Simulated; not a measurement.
# HgTe: freezing in a mode

The task, for HgTe: freeze in mode 11 at growing amplitude.

Computed with an electronic-structure code (DFT r2SCAN, scalar-relativistic, plane waves, PAW, unless a step's input says otherwise).

1 further run of the same task is left out (set aside as unsound or not needed). Runs told in other sessions of the task aren't counted.

### 1 The starting structure

Symmetry: P3_221, No. 154, trigonal system. Conventional cell: a = 4.675 Å, b = 4.675 Å, c = 10.382 Å, α = 90.00°, β = 90.00°, γ = 120.00°. Around Hg (site symmetry 2) lie 2 Te at 2.71 Å. Te (site symmetry 2) is surrounded by 2 Hg at 2.71 Å.

Coordinates:

```cif
data_structure
_symmetry_space_group_name_H-M 'P3_221'
_symmetry_Int_Tables_number 154
_cell_length_a 4.6755
_cell_length_b 4.6755
_cell_length_c 10.3823
_cell_angle_alpha 90.000
_cell_angle_beta 90.000
_cell_angle_gamma 120.000
_cell_volume 196.55
loop_
_atom_site_label
_atom_site_type_symbol
_atom_site_symmetry_multiplicity
_atom_site_Wyckoff_symbol
_atom_site_fract_x
_atom_site_fract_y
_atom_site_fract_z
_atom_site_occupancy
Hg1 Hg 3 a 0.69077 0.69077 0.00000 1
Te1 Te 3 b 0.51131 0.51131 0.50000 1
```

It goes back to an entry of the Materials Project, which need not be the stable form.

This cell was relaxed beforehand with the same method: volume 32.76 Å³/atom, gap on the mesh 0.96 eV.

### 2 The reference cell

The reference gives a free energy of -62468.9317 eV, pressure 0.00 GPa, largest force 0.003 eV/Å and gap on the mesh 0.96 eV. It was computed beforehand with the settings of the runs below.

### 3 The scan: freezing in a mode

Mode 11 of the phonon run on this cell, counted from the lowest, is frozen in: each atom moves by x times its row below, so x is the largest displacement.

```
atom      ux      uy      uz
 Hg1   0.012  -0.016  -0.156
 Hg2  -0.005   0.056  -0.479
 Hg3   0.066   0.035   0.635
 Te4   0.150   0.602   0.172
 Te5   0.424  -0.523   0.526
 Te6  -0.688  -0.198  -0.699
```

### 4 At x = -0.120 Å

File input.yaml:

```yaml
crystal:
  lattice:
    - [4.6754953177, 0.0, 0.0]
    - [-2.3377476588, 4.0490977204, 0.0]
    - [0.0, 0.0, 10.3823415939]
  atoms:
    - { symbol: Hg, position: [0.6906871486, 0.6912332654, 0.0018084522] }
    - { symbol: Hg, position: [0.3085379422, -0.0016710823, 0.6722004147] }
    - { symbol: Hg, position: [-0.0022171991, 0.3081826928, 0.3259911331] }
    - { symbol: Te, position: [0.4985456395, 0.4934761219, 0.4980113608] }
    - { symbol: Te, position: [0.485576151, 0.0155123988, 0.1605815581] }
    - { symbol: Te, position: [0.0205819164, 0.4945566192, 0.8414070811] }
basis:
  ecutwfc: 500
kpoints:
  mp_grid: { grid: [6, 6, 4] }
hamiltonian:
  xc: r2scan
scf:
  occupations: { method: gaussian, width: 0.05 }
output:
  forces: true
  stress: true
  eigenvalues: true
```

Command:

```console
dft run input.yaml --threads 2 --pin off --max-ram 5120MiB --backend cpu --events-out ev --progress --plain --runs-dir out
```

Log, cut to the lines that bear on the results:

```text
Warning: RAYON_NUM_THREADS=2 ignored (pool sized by the plan → 2); use --threads N
[...]
Pseudopotentials: kind: paw
Pseudopotential: Hg, paw, valence charge 20, recommended cutoff 500 eV (meta_gga), Hg.paw
Pseudopotential: Te, paw, valence charge 16, recommended cutoff 500 eV (meta_gga), Te.paw
Functional definition: r2SCAN
[...]
Crystal: 6 atoms, lattice volume = 196.554 Å³
Basis set: ecut = 500 eV, 5047 PW (Γ), exchange–correlation on 144×144×320 points (64 copies of the dense FFT grid, shifted against one another)
Bands: 65, of which v1, the nominal top of the filled ones, is band 54 counted from 1 (53 counted from 0)
Symmetry: 1 space group operations
Space group: P1 (ITA 1), of the structure as read, at distance tolerance 5.8e-5 Å
k-points: 76 of 144 (time reversal used)
[...]
SCF iter   1: F=—  HF=-62468.882910 eV  |F-HF|=—  |Δ(HF+E_count)|=         —  Δρ=6.34e-3  dr2=5.41e-2  dr2_τ=4.56e-2  ethr=1.77e-3  ⟨swp⟩=6.5  Hψ=19483  notcnv=0  defer=86
[...]
SCF iter   7: F=-62468.892795 eV  HF=-62468.892795 eV  |F-HF|=2.87e-8  |Δ(HF+E_count)|=   4.39e-7  Δρ=4.29e-6  dr2=6.90e-8  dr2_τ=2.95e-9  ethr=9.26e-11  ⟨swp⟩=9.9  Hψ=22204  notcnv=0
[...]
SCF converged after 7 iterations
Free energy (F): -62468.892795 eV
[...]
E sigma→0 (E₀):  -62468.892795 eV
Fermi energy:    9.215183 eV
[...]
--- Forces (eV/Å), atoms counted from 1 ---
  atom   1  Hg     0.00996921     0.00210030    -0.04633602
  atom   2  Hg    -0.00555455     0.01624693    -0.15837412
  atom   3  Hg     0.02033615     0.00980400     0.20588235
  atom   4  Te     0.02172705     0.10816485     0.03624865
  atom   5  Te     0.09607283    -0.10158153     0.10822349
  atom   6  Te    -0.14253082    -0.03471504    -0.14564513
[...]
--- Stress (GPa, compression-positive) ---
       -0.165413       0.226127      -0.218821
        0.226127       0.199617       0.254020
       -0.218822       0.254020       0.088072
  P = ⅓ Tr σ = 0.0408 GPa (0.408 kbar)
--- Band table (eV; the first three rows and the last of 76) ---
[...]
```

Wall time 93 s (2 threads of Arm Neoverse V1, shared host); peak memory 1.3 GiB.

### 5 x = 0.090 Å

File input.yaml:

```yaml
crystal:
  lattice:
    - [4.6754953177, 0.0, 0.0]
    - [-2.3377476588, 4.0490977204, 0.0]
    - [0.0, 0.0, 10.3823415939]
  atoms:
    - { symbol: Hg, position: [0.6908236402, 0.6904140526, -0.0013563392] }
    - { symbol: Hg, position: [0.3097575417, 0.0012533117, 0.6625163557] }
    - { symbol: Hg, position: [0.0016628993, 0.3100239788, 0.3388399835] }
    - { symbol: Te, position: [0.5208805101, 0.5246826483, 0.5014914794] }
    - { symbol: Te, position: [0.4910281471, -0.0116342991, 0.1712304981] }
    - { symbol: Te, position: [-0.0154364373, 0.4842927958, 0.8272780225] }
basis:
  ecutwfc: 500
kpoints:
  mp_grid: { grid: [6, 6, 4] }
hamiltonian:
  xc: r2scan
scf:
  occupations: { method: gaussian, width: 0.05 }
output:
  forces: true
  stress: true
  eigenvalues: true
  write_density: true
  write_potential: true
  elf: true
  volumetric_format: npy
```

Command:

```console
dft run input.yaml --threads 2 --pin off --max-ram 5120MiB --backend cpu --events-out ev --progress --plain --runs-dir out
```

Log:

```text
Warning: RAYON_NUM_THREADS=2 ignored (pool sized by the plan → 2); use --threads N
Engine: dft, aarch64-unknown-linux-gnu
Pseudopotentials: kind: paw
Pseudopotential: Hg, paw, valence charge 20, recommended cutoff 500 eV (meta_gga), Hg.paw
Pseudopotential: Te, paw, valence charge 16, recommended cutoff 500 eV (meta_gga), Te.paw
Functional definition: r2SCAN
  parameter k0 = 0.174
  parameter k1 = 0.065
  parameter a1 = 4.9479
  exchange = r2scan_x(k0 = k0, k1 = k1, a1 = a1)
  correlation = r2scan_c
Crystal: 6 atoms, lattice volume = 196.554 Å³
Basis set: ecut = 500 eV, 5047 PW (Γ), exchange–correlation on 144×144×320 points (64 copies of the dense FFT grid, shifted against one another)
Bands: 65, of which v1, the nominal top of the filled ones, is band 54 counted from 1 (53 counted from 0)
Symmetry: 1 space group operations
Space group: P1 (ITA 1), of the structure as read, at distance tolerance 5.8e-5 Å
k-points: 76 of 144 (time reversal used)
Non-local potential: Hg, projectors of the file, l = 0: 3, l = 1: 2, l = 2: 2, l = 3: 1
Non-local potential: Te, projectors of the file, l = 0: 2, l = 1: 2, l = 2: 2, l = 3: 2
PAW form: soft (Blöchl's): semilocal exchange-correlation on the pseudo side does not see the compensation charge
PAW frozen core: Hg, regenerated for the run's functional (the file was generated under x = pbe(κ = 0.804, μ = 0.2195149727645171), c = pbe(β = 0.06672455060314922))
PAW frozen core: Te, regenerated for the run's functional (the file was generated under x = pbe(κ = 0.804, μ = 0.2195149727645171), c = pbe(β = 0.06672455060314922))
PAW one-centre angular grid: Hg, 590 points (default); XC on 160 Gauss nodes
PAW one-centre angular grid: Te, 590 points (default); XC on 160 Gauss nodes
Initial density: superposition of atomic densities (neutral atoms: chi_scale 0, normalization atom), corrected by the library's trained network
Initial wavefunctions: pseudopotential atomic-orbital guess
Functional: x = r2scan, c = r2scan; τ floored in thin density (d = 2e-4 eV/Å³)
SCF iter   1: F=—  HF=-62468.899725 eV  |F-HF|=—  |Δ(HF+E_count)|=         —  Δρ=6.33e-3  dr2=5.33e-2  dr2_τ=4.57e-2  ethr=1.77e-3  ⟨swp⟩=6.5  Hψ=19533  notcnv=0  defer=79
preconditioner: auto → Resta (q_TF=auto, 2.469 Å⁻¹)  ε∞=4.3  [insulator: Δε(μ)=0.925 eV  Ē_g=10.665 eV  σ=0.050 eV  W_gap=1.00  n_scr=50 (ndim 8)  ℏωp=19.5 eV  f_vac=0.075  D(μ)=0.00/eV (n_scr^D=0)  ε∞_Penn≈4.3]
SCF iter   2: F=—  HF=-62468.906909 eV  |F-HF|=—  |Δ(HF+E_count)|=   7.18e-3  Δρ=3.02e-3  dr2=9.01e-3  dr2_τ=2.10e-3  ethr=4.94e-5  ⟨swp⟩=2.0  Hψ=8212  notcnv=0  defer=376
SCF iter   3: F=—  HF=-62468.909286 eV  |F-HF|=—  |Δ(HF+E_count)|=   2.38e-3  Δρ=9.27e-4  dr2=1.27e-3  dr2_τ=3.92e-5  ethr=8.34e-6  ⟨swp⟩=2.2  Hψ=6466  notcnv=0  defer=376
SCF iter   4: F=—  HF=-62468.909747 eV  |F-HF|=—  |Δ(HF+E_count)|=   4.62e-4  Δρ=1.44e-4  dr2=2.66e-5  dr2_τ=5.99e-6  ethr=1.18e-6  ⟨swp⟩=2.0  Hψ=6616  notcnv=0  defer=376
SCF iter   5: F=—  HF=-62468.909699 eV  |F-HF|=—  |Δ(HF+E_count)|=   4.85e-5  Δρ=5.36e-5  dr2=4.70e-6  dr2_τ=2.90e-7  ethr=2.47e-8  ⟨swp⟩=2.0  Hψ=7756  notcnv=0  defer=376
SCF iter   6: F=—  HF=-62468.909703 eV  |F-HF|=—  |Δ(HF+E_count)|=   4.67e-6  Δρ=1.25e-5  dr2=3.72e-7  dr2_τ=2.16e-8  ethr=4.36e-9  ⟨swp⟩=2.0  Hψ=7452  notcnv=0  defer=376
SCF iter   7: F=-62468.909704 eV  HF=-62468.909704 eV  |F-HF|=2.29e-8  |Δ(HF+E_count)|=   3.77e-7  Δρ=3.63e-6  dr2=5.50e-8  dr2_τ=2.14e-9  ethr=9.26e-11  ⟨swp⟩=16.7  Hψ=39657  notcnv=0
SCF 1 converged in 7 iterations: F = -62468.909704 eV  dr2 = 5.50e-8
SCF converged after 7 iterations
Free energy (F): -62468.909704 eV
Harris-Foulkes:  -62468.909704 eV  (|F-HF|=2.29e-8)
Internal energy: -62468.909704 eV  (E = F + TS)
E sigma→0 (E₀):  -62468.909704 eV
Fermi energy:    9.220691 eV
--- Per-component energies (eV) ---
  E_band       = -2368.232471
  E_kinetic    = 2349.898448
  E_local      = -13517.132308  (includes V_loc(G=0)·N_el)
  E_nonlocal   = -708.484321
  E_hartree    = 6592.814388
  E_xc         = -968.169733
  E_vxc        = -1201.922627  (∫ρ·V_xc dr)
  E_paw        = -43974.361605  (= ΣΔE_a)
  E_vpaw       = -2557.018179  (= ΣTr[D̂ρ^β])
  E_aug_tail   = 0.001061  (compensation charges beyond the density's cutoff)
  E_vtau       = 80.781709  (kinetic-family band-sum trace: ∫τ·v_τ [+ j·A + Jᵃ·Aᵃ] dr)
  E_ewald      = -12243.883416
  E_core_change = 0.407783  (= ΣΔE_core)
  E_smearing   = -0.000000  (= −TS)
  E_closure    = 0.000000  (closes the sum)
  Σ components = -62468.909704   (vs F -62468.909704, Δ=0.00e0)
--- Forces (eV/Å), atoms counted from 1 ---
  atom   1  Hg    -0.00022703     0.00756517     0.03888801
  atom   2  Hg    -0.00184763    -0.01517503     0.11049281
  atom   3  Hg    -0.01578548    -0.00985812    -0.14987628
  atom   4  Te    -0.02917110    -0.09965456    -0.02609909
  atom   5  Te    -0.05669496     0.08142128    -0.08223569
  atom   6  Te     0.10370390     0.03568063     0.10883162
  max |Σ_I F_I| component: 2.23e-5 eV/Å
--- Stress (GPa, compression-positive) ---
        0.139025      -0.121480       0.228874
       -0.121480      -0.130606      -0.193122
        0.228875      -0.193123       0.051295
  P = ⅓ Tr σ = 0.0199 GPa (0.199 kbar)
--- Band table (eV; the first three rows and the last of 76) ---
  k-point 0: bands = ["-108.3574", "-108.3541", "-108.3488", "-56.2839", "-56.2820", "-56.2805", "-56.1526", "-56.1484", "-56.1448", "-56.1405", "-56.1398", "-56.1305", "-28.6854", "-28.6749", "-28.6139", "-28.6059", "-28.5877", "-28.5808", "-28.5769", "-28.5385", "-28.5231", "-28.5043", "-28.4779", "-28.4578", "-28.4428", "-28.4286", "-28.4138", "-3.4729", "-2.5685", "-2.5442", "1.2238", "1.2380", "1.4887", "1.5213", "1.5521", "1.6624", "1.7516", "1.7586", "1.7602", "1.9201", "1.9272", "1.9750", "1.9893", "1.9915", "2.0179", "4.2443", "4.2555", "7.0284", "7.0721", "7.4116", "7.5405", "8.5440", "8.5650", "8.6190", "9.6919", "11.2264", "11.3688", "12.1844", "12.2157", "12.9999", "13.6950", "13.7174", "14.4853", "15.7383", "16.1349"]
  k-point 1: bands = ["-108.3574", "-108.3541", "-108.3488", "-56.2839", "-56.2820", "-56.2805", "-56.1526", "-56.1484", "-56.1448", "-56.1405", "-56.1398", "-56.1305", "-28.6854", "-28.6749", "-28.6139", "-28.6059", "-28.5877", "-28.5808", "-28.5769", "-28.5385", "-28.5231", "-28.5043", "-28.4779", "-28.4578", "-28.4428", "-28.4286", "-28.4137", "-3.4101", "-2.9078", "-2.2342", "0.9914", "1.3678", "1.4789", "1.5506", "1.5883", "1.6814", "1.7113", "1.7497", "1.7798", "1.9181", "1.9347", "1.9663", "1.9781", "2.0063", "2.0218", "3.8917", "4.8566", "6.4418", "7.3317", "7.4081", "7.5361", "8.4883", "8.5377", "8.6990", "9.9825", "11.0304", "11.3388", "11.7994", "12.9191", "13.0483", "13.4407", "14.0362", "14.4122", "15.5508", "15.8025"]
  k-point 2: bands = ["-108.3574", "-108.3541", "-108.3488", "-56.2839", "-56.2820", "-56.2805", "-56.1526", "-56.1484", "-56.1448", "-56.1405", "-56.1398", "-56.1305", "-28.6854", "-28.6749", "-28.6139", "-28.6059", "-28.5877", "-28.5808", "-28.5769", "-28.5385", "-28.5231", "-28.5043", "-28.4779", "-28.4578", "-28.4428", "-28.4286", "-28.4137", "-3.2748", "-3.1475", "-2.0946", "0.8674", "1.3969", "1.4600", "1.5733", "1.6634", "1.6675", "1.6824", "1.7560", "1.7727", "1.9228", "1.9367", "1.9580", "1.9739", "2.0147", "2.0240", "3.7778", "5.6362", "5.6397", "7.3725", "7.4461", "7.5186", "8.4830", "8.4927", "8.7495", "10.5025", "10.6034", "11.2810", "11.7112", "13.1150", "13.2763", "13.8238", "13.8466", "14.2232", "15.3580", "15.5147"]
  k-point 75: bands = ["-108.3574", "-108.3540", "-108.3488", "-56.2839", "-56.2820", "-56.2805", "-56.1527", "-56.1484", "-56.1448", "-56.1405", "-56.1398", "-56.1305", "-28.6852", "-28.6750", "-28.6139", "-28.6057", "-28.5878", "-28.5806", "-28.5765", "-28.5382", "-28.5232", "-28.5041", "-28.4777", "-28.4577", "-28.4426", "-28.4285", "-28.4136", "-2.8355", "-2.6305", "-2.2778", "0.9490", "1.4463", "1.5978", "1.6186", "1.6774", "1.7626", "1.8160", "1.8377", "1.8438", "1.9769", "2.0060", "2.0201", "2.0370", "2.1859", "2.1949", "3.6915", "4.0280", "4.8534", "5.8737", "6.4412", "6.7269", "6.7813", "7.7298", "8.0915", "10.0544", "10.6022", "11.4897", "11.6134", "12.8813", "13.1320", "14.3726", "15.1977", "15.8521", "16.2946", "16.8739"]
```

It took 2.1 min on 2 threads of Arm Neoverse V1, shared host; peak memory 1.3 GiB.

Density in a lattice plane of the grid's cell (edges 4.68 and 10.38 Å, at 0.001 of the third edge), which holds Hg and Te.

Values in e/Å³, 12 rows by 6 columns:
```
 0.06  0.03  0.02  0.02  0.06  0.10
 0.03  0.05  0.06  0.04  0.04  0.04
 0.06  0.43  1.21  0.23  0.04  0.03
 0.11  4.36 16.05  1.38  0.06  0.02
 0.06  0.63  2.22  0.31  0.05  0.03
 0.04  0.06  0.07  0.05  0.05  0.05
 0.07  0.03  0.02  0.03  0.06  0.12
 0.12  0.03  0.05  0.10  0.15  0.26
 0.06  0.07  0.41  1.06  0.46  0.15
 0.03  0.12  1.40 16.66  1.14  0.13
 0.06  0.07  0.35  0.83  0.40  0.15
 0.12  0.03  0.04  0.08  0.14  0.25
```
Columns run along the first of these edges and rows up along the second, over one cell in 6 and 12 even steps from the bottom left corner. Atoms in the plane (fractional): Hg at (0.31, 0.66), Te at (0.49, 0.17).

ELF in the same plane.

Ten even steps from ' ' (0.01) to '@' (0.73):
```
::..        ..::----
..              ....
    ....            
  ..::--::........  
..--==++==--..      
::==**####++::      
--++##@@##++::      
::==******==::      
  ::------::......  
    ..::..    ....  
                    
::..          ..::::
--..    ..::::::----
::  ..**######++----
..  **@@##++**%%++::
  ::@@##::  ::****::
  ::@@##..  ..++**::
  ..##@@**++**##++::
::  ::##%%%%##++----
--..  ..::----------
```
Columns run along the first of these edges and rows up along the second, over one cell in 10 and 20 even steps from the bottom left corner. Atoms in the plane (fractional): Hg at (0.31, 0.66), Te at (0.49, 0.17).

Both are smooth fields of the valence electrons: close to the nuclei they are not physical.

Maxima of ELF outside the ion cores: 0.79 beside Te, off the lines to its neighbours, 1.3 Å from Te; 0.60 on the Te–Hg line, 1.2 Å from Te.

### 6 At x = -0.060 Å

File input.yaml:

```yaml
crystal:
  lattice:
    - [4.6754953177, 0.0, 0.0]
    - [-2.3377476588, 4.0490977204, 0.0]
    - [0.0, 0.0, 10.3823415939]
  atoms:
    - { symbol: Hg, position: [0.6907261462, 0.6909992046, 0.0009042261] }
    - { symbol: Hg, position: [0.3088863992, -0.0008355412, 0.6694335407] }
    - { symbol: Hg, position: [-0.0011085995, 0.3087087745, 0.3296622332] }
    - { symbol: Te, position: [0.5049270311, 0.5023922723, 0.4990056804] }
    - { symbol: Te, position: [0.4871338641, 0.0077561994, 0.1636241124] }
    - { symbol: Te, position: [0.0102909582, 0.4916240983, 0.8373702072] }
basis:
  ecutwfc: 500
kpoints:
  mp_grid: { grid: [6, 6, 4] }
hamiltonian:
  xc: r2scan
scf:
  occupations: { method: gaussian, width: 0.05 }
output:
  forces: true
  stress: true
  eigenvalues: true
  write_density: true
  write_potential: true
  elf: true
  volumetric_format: npy
```

Command:

```console
dft run input.yaml --threads 2 --pin off --max-ram 5120MiB --backend cpu --events-out ev --progress --plain --runs-dir out
```

Log, cut to the lines that bear on the results:

```text
Warning: RAYON_NUM_THREADS=2 ignored (pool sized by the plan → 2); use --threads N
[...]
Pseudopotentials: kind: paw
Pseudopotential: Hg, paw, valence charge 20, recommended cutoff 500 eV (meta_gga), Hg.paw
Pseudopotential: Te, paw, valence charge 16, recommended cutoff 500 eV (meta_gga), Te.paw
Functional definition: r2SCAN
[...]
Crystal: 6 atoms, lattice volume = 196.554 Å³
Basis set: ecut = 500 eV, 5047 PW (Γ), exchange–correlation on 144×144×320 points (64 copies of the dense FFT grid, shifted against one another)
Bands: 65, of which v1, the nominal top of the filled ones, is band 54 counted from 1 (53 counted from 0)
Symmetry: 1 space group operations
Space group: P1 (ITA 1), of the structure as read, at distance tolerance 5.8e-5 Å
k-points: 76 of 144 (time reversal used)
[...]
SCF iter   1: F=—  HF=-62468.911896 eV  |F-HF|=—  |Δ(HF+E_count)|=         —  Δρ=6.33e-3  dr2=5.29e-2  dr2_τ=4.57e-2  ethr=1.77e-3  ⟨swp⟩=6.5  Hψ=19488  notcnv=0  defer=88
[...]
SCF iter   7: F=-62468.921966 eV  HF=-62468.921966 eV  |F-HF|=2.27e-8  |Δ(HF+E_count)|=   3.78e-7  Δρ=3.61e-6  dr2=5.46e-8  dr2_τ=1.99e-9  ethr=9.26e-11  ⟨swp⟩=16.8  Hψ=40462  notcnv=0
[...]
SCF converged after 7 iterations
Free energy (F): -62468.921966 eV
[...]
E sigma→0 (E₀):  -62468.921966 eV
Fermi energy:    9.224171 eV
[...]
--- Forces (eV/Å), atoms counted from 1 ---
  atom   1  Hg     0.00377754    -0.00002600    -0.02414502
  atom   2  Hg    -0.00278919     0.00844117    -0.07789637
  atom   3  Hg     0.01077724     0.00445642     0.10218831
  atom   4  Te     0.01190600     0.05593717     0.01773924
  atom   5  Te     0.04781859    -0.05209575     0.05345993
  atom   6  Te    -0.07147520    -0.01669434    -0.07134668
[...]
--- Stress (GPa, compression-positive) ---
       -0.093161       0.104081      -0.121265
        0.104081       0.088796       0.127064
       -0.121265       0.127065       0.024128
  P = ⅓ Tr σ = 0.0066 GPa (0.066 kbar)
--- Band table (eV; the first three rows and the last of 76) ---
[...]
```

Wall time 2.1 min (2 threads of Arm Neoverse V1, shared host); peak memory 1.3 GiB.

Density in a lattice plane of the grid's cell (edges 4.68 and 10.38 Å, at 0.008 of the third edge), which holds Hg and Te.

Ten even steps from ' ' (0.02 e/Å³) to '@' (15.46 e/Å³):
```
                    
                    
                    
                    
      ..            
    --##==          
    ==@@++          
      ::..          
                    
                    
                    
                    
                    
                    
                    
        --**::      
        ++@@--      
          ..        
                    
                    
```
Columns run along the first of these edges and rows up along the second, over one cell in 10 and 20 even steps from the bottom left corner. Atoms in the plane (fractional): Hg at (0.31, 0.67), Te at (0.49, 0.16).

ELF in the same plane.

Ten even steps from ' ' (0.01) to '@' (0.71):
```
::..        ..::::--
                ....
    ......    ....  
  ..----::..  ....  
..--++**++--..      
::++##%%##++::      
--++##@@##**--      
..==++****==::      
  ::------::        
  ..::::..          
    ....            
::..          ..::::
--..    ....::----==
--....++####**==----
..  **@@##**##%%==::
  ::@@%%::  --****::
  --@@##..  ::****::
  ..%%%%**==**##++::
::  ::%%%%%%%%**----
--..  ..--==--------
```
Columns run along the first of these edges and rows up along the second, over one cell in 10 and 20 even steps from the bottom left corner. Atoms in the plane (fractional): Hg at (0.31, 0.67), Te at (0.49, 0.16).

Both are smooth fields of the valence electrons: close to the nuclei they are not physical.

Maxima of ELF outside the ion cores: 0.79 beside Te, off the lines to its neighbours, 1.4 Å from Te.

### 7 All points together

The scan, with free energies counted from the undisturbed cell:

| x (Å) | ΔE (meV/cell) | force along the mode (eV/Å) | pressure (GPa) | gap on the mesh (eV) |
| --- | --- | --- | --- | --- |
| -0.120 | 38.9 | 0.649 | 0.0 | 0.93 |
| -0.060 | 9.7 | 0.324 | 0.0 | 0.95 |
| 0.000 | 0.0 | 0.000 | 0.0 | 0.96 |
| 0.090 | 22.0 | -0.490 | 0.0 | 0.94 |

### 8 Summary of results

```
                                          quantity    value
                   harmonic wavenumber of the mode  60 cm⁻¹
the same from the force at an amplitude of 0.060 Å  60 cm⁻¹
```

In words: The force at the smallest amplitude gives 60 cm⁻¹ against 60 cm⁻¹ from the phonon run, so the curve is close to a parabola there. No sampled point lies below the undisturbed cell. The gap on the mesh stays between 0.93 and 0.96 eV. These runs have no spin-orbit coupling; with Hg, Te it would split and shift bands.
